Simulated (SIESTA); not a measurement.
Cu3O2 under changes of volume

One of the cells (12.027 Å³/atom); the others are scaled copies at fixed shape and fractional positions:

```
Cu O
1.0
    -2.02298    2.02298    3.67362
     2.02298   -2.02298    3.67362
     2.02298    2.02298   -3.67362
Cu O
3 2
Direct
  0.00000 0.00000 0.00000
  0.75000 0.25000 0.50000
  0.25000 0.75000 0.50000
  0.50000 0.00000 0.50000
  0.00000 0.50000 0.50000
```

The cell comes from a database or a generator and needn't be the stable form of this composition.

```yaml
Program: SIESTA 5.4.2
Functional: LDA
Potentials_or_basis: PseudoDojo 0.4 standard (LDA files)
Basis: DZP (energy shift 0.003 Ry; two zetas on semicore shells)
Grid_cutoff: 800 Ry
Energy_shift: 0.003 Ry
k_mesh: 7 × 7 × 7
Occupations: fermi-dirac, width 0.05 eV
Spin: no spin polarisation
```

| volume (Å³/atom) | energy over the lowest point (meV/atom) | pressure (GPa) |
| --- | --- | --- |
| 11.306 | 0.00 | -2.0 |
| 11.546 | 5.39 | -5.1 |
| 11.787 | 15.20 | -7.9 |
| 12.027 | 28.95 | -10.3 |
| 12.268 | 46.15 | -12.5 |
| 12.508 | ? | ? |
| 12.749 | 89.28 | -16.1 |

Question: What does the run at 12.508 Å³/atom give?

Answer: Energy over the lowest point 66.34 meV/atom; pressure -14.4 GPa.

Worked out: A Birch-Murnaghan fit of order 3 (a polynomial in V^(-2/3)) to the other rows has its minimum at 11.17 Å³/atom, just outside them, with B0 = V·E''(V) = 167 GPa and B' = 4.9 at fixed shape and positions, which overstates the stiffness. It gives 66.34 meV/atom at 12.508 Å³/atom, against the run's 66.34, and -dE/dV = -14.4 GPa, against -14.4.

Energies are extrapolated to zero smearing.

Caveats: short orbitals over semicore shells can move pressures by several GPa; the basis of atomic orbitals isn't converged, which shifts pressures, moduli and gaps; an odd number of electrons without spin polarisation forces a metal; a magnetic or distorted state may lie lower; the run has no spin polarisation.

Timing: 7 timed runs behind this (LDA single point; inputs of 5 atoms) took 37 to 45 s of wall time each (median 43 s), on one thread of AMD EPYC 9R45 (Zen 5). Launch command of the longest: `siesta Cu3O2.fdf > Cu3O2.out 2>&1`. The hosts were shared with other jobs, which can slow a run.
